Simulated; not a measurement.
**CH₂BNO₂: trial inputs and their diagnosis**

Aim: try 2 inputs for CH₂BNO₂ as typed, read how each ends, and find what has to change.

Method: the settings change from run to run; program: unnamed code, Gaussian basis.

### Step 1. The relaxed structure

The geometry comes from an earlier relaxation with PBE0-D4 in a triple-zeta def2 set; it is a stationary point, not always the lowest conformer.

SMILES `N#COBO`, 7 atoms, charge 0, spin multiplicity 1.

Atoms are counted from 1 here; the program's logs count them from 0.

Bond lengths: N1–C2 1.153 Å, C2–O3 1.283 Å, O3–B4 1.397 Å, B4–O5 1.337 Å, B4–H6 1.192 Å, O5–H7 0.959 Å. Angles: N1–C2–O3 177.4°, C2–O3–B4 121.6°, O3–B4–O5 114.1°, O3–B4–H6 120.0°, O5–B4–H6 125.9°, B4–O5–H7 113.8°.

### Step 2. Input 1

The input, in.yaml:

```yaml
crystal:
  periodic: [false, false, false]
  atoms:
    - {symbol: N, position_ang: [0.689910, -1.922021, 1.884692]}
    - {symbol: C, position_ang: [0.332824, -1.622171, 0.847167]}
    - {symbol: O, position_ang: [0.016133, -1.098470, -0.385524]}
    - {symbol: B, position_ang: [-0.141238, 0.510141, -0.220173]}
    - {symbol: O, position_ang: [-0.759976, 0.788761, -1.592843]}
    - {symbol: H, position_ang: [0.137047, 1.172389, 0.640403]}
    - {symbol: H, position_ang: [-0.677450, 1.754935, -1.753972]}
basis:
  gaussian: {orbitals: cc-pVDZ}
total_charge: -1
magnetization: {spin_polarized: true, initial_magnetization: 1}
hamiltonian: {xc: {name: PBE0}, dispersion: rvv10}
output: {forces: true}
```

The run is started by

```
$ dft run in.yaml --threads 2 --pin off --events-out ev --progress --plain --max-ram 4352MiB
```

The log of the run:

```text
Error: inconsistent input (hamiltonian.dispersion, hamiltonian.xc): `dispersion: rvv10` has no transferable b for PBE exchange — Sabatini et al. (2013) fitted b=6.3 to rPW86, and the PBE refits of Peng & Perdew (2017) are task-dependent (b=6.6 S22 / b=10.0 layered). Use `xc: {exchange: rpw86, correlation: pbe}` for the original rVV10 or `xc: r2scan` for the r²SCAN+rVV10 pairing
```

Wall time 0.05 s (2 threads of Arm Neoverse V1, shared host).

Diagnosis: Refused before any calculation. The dispersion term doesn't go with the functional. It also asks for charge -1 and multiplicity 2, another species or state than the molecule above. Its coordinates are also moved off the relaxed structure. Fix: leave the dispersion key out, or pick one that has parameters for this functional, and set charge and spin to those of the species named.

### Step 3. Input 2

The input, in.yaml:

```yaml
crystal:
  periodic: [false, false, false]
  atoms:
    - {symbol: N, position_ang: [0.903985, -1.901382, 1.628723]}
    - {symbol: C, position_ang: [0.452940, -1.361849, 0.743076]}
    - {symbol: O, position_ang: [-0.064858, -0.917453, -0.036325]}
    - {symbol: B, position_ang: [-0.203613, 0.500900, -0.395023]}
    - {symbol: O, position_ang: [-0.431011, 0.914429, -1.469166]}
    - {symbol: H, position_ang: [0.285261, 0.983717, 0.449644]}
    - {symbol: H, position_ang: [-0.603011, 1.915819, -1.632250]}
basis:
  gaussian: {orbitals: def2-TZVPP, fitting: {mean_field: cc-pVTZ-jkfit}}
hamiltonian: {xc: {name: B3LYP}, dispersion: d3bj}
relax: {f_tol: 0.001, max_steps: 1}
```

Same command.

The log of the run:

```text
Functional definition: B3LYP
  name "B3LYP"
  cite "Stephens, Devlin, Chabalowski & Frisch, J. Phys. Chem. 98, 11623 (1994) doi:10.1021/j100096a001"
  cite "Becke, Phys. Rev. A 38, 3098 (1988) doi:10.1103/PhysRevA.38.3098"
  cite "Lee, Yang & Parr, Phys. Rev. B 37, 785 (1988) doi:10.1103/PhysRevB.37.785"
  cite "Vosko, Wilk & Nusair, Can. J. Phys. 58, 1200 (1980) doi:10.1139/p80-159"
  parameter a0 = 0.2
  parameter ax = 0.72
  parameter ac = 0.81
  exchange = (1 - a0 - ax)*slater_x + ax*b88_x + a0*exact_x
  correlation = (1 - ac)*vwn_rpa_c + ac*lyp_c
455 factors; integrals over basis functions are off by at most 7.0e-1 eV
mean field evaluation 1: about -7318.6632 eV, gradient 8.1e1 eV
mean field evaluation 2: about -7301.2765 eV, gradient 1.2e2 eV
mean field evaluation 4: about -7329.6762 eV, gradient 1.2e1 eV
mean field evaluation 8: about -7329.8972 eV, gradient 4.0e-2 eV
mean field evaluation 16: about -7329.8979 eV, gradient 2.0e-5 eV
mean field -7329.89794871 eV, -269.3687812317 hartree, gradient 2.0e-5 eV, S^2 0.000000; 0 other end points of the search recorded, 0 dependent functions left out
the calculation of the forces begins
reference -7329.89817133 eV, -269.3687894129 hartree; 18, 18 occupied and 165, 165 virtual orbitals, 455 factors
relax step   1: F+E_penalty+E_count = -7330.08305578 eV  Δ(F+E_penalty+E_count) = +0.000e0 eV  max|allowed force component| = 2.492e1 eV/Å  Δτ_max = 0.0000 Å  (27 SCF iters, accepted)
Error: geometry relaxation did not converge after 1 steps: max|allowed force component| = 2.49e1 eV/Å (threshold 1.0e-3). Raise `relax.max_steps` over both its present limit and 1, loosen `relax.f_tol`, or start from a geometry closer to equilibrium. Where this run's directory can be resumed (`checkpoint.write`), a resume goes on for up to `relax.max_steps` more
```

Wall time 2.4 s (2 threads of Arm Neoverse V1, shared host).

Diagnosis: The run did not converge. The relaxation is allowed too few steps for its threshold. The start was also shaken off the relaxed geometry, so there is far to go. To mend it, raise relax.max_steps.

### Step 4. Summary

| input | level | ended | cause | time |
| --- | --- | --- | --- | --- |
| 1 | PBE0/cc-pVDZ | refused | the dispersion term doesn't go with the functional | 0.05 s |
| 2 | B3LYP/def2-TZVPP | not converged | the relaxation is allowed too few steps for its threshold | 2.4 s |

In words: 1 refused, 1 not converged. A refusal costs next to no computing time.
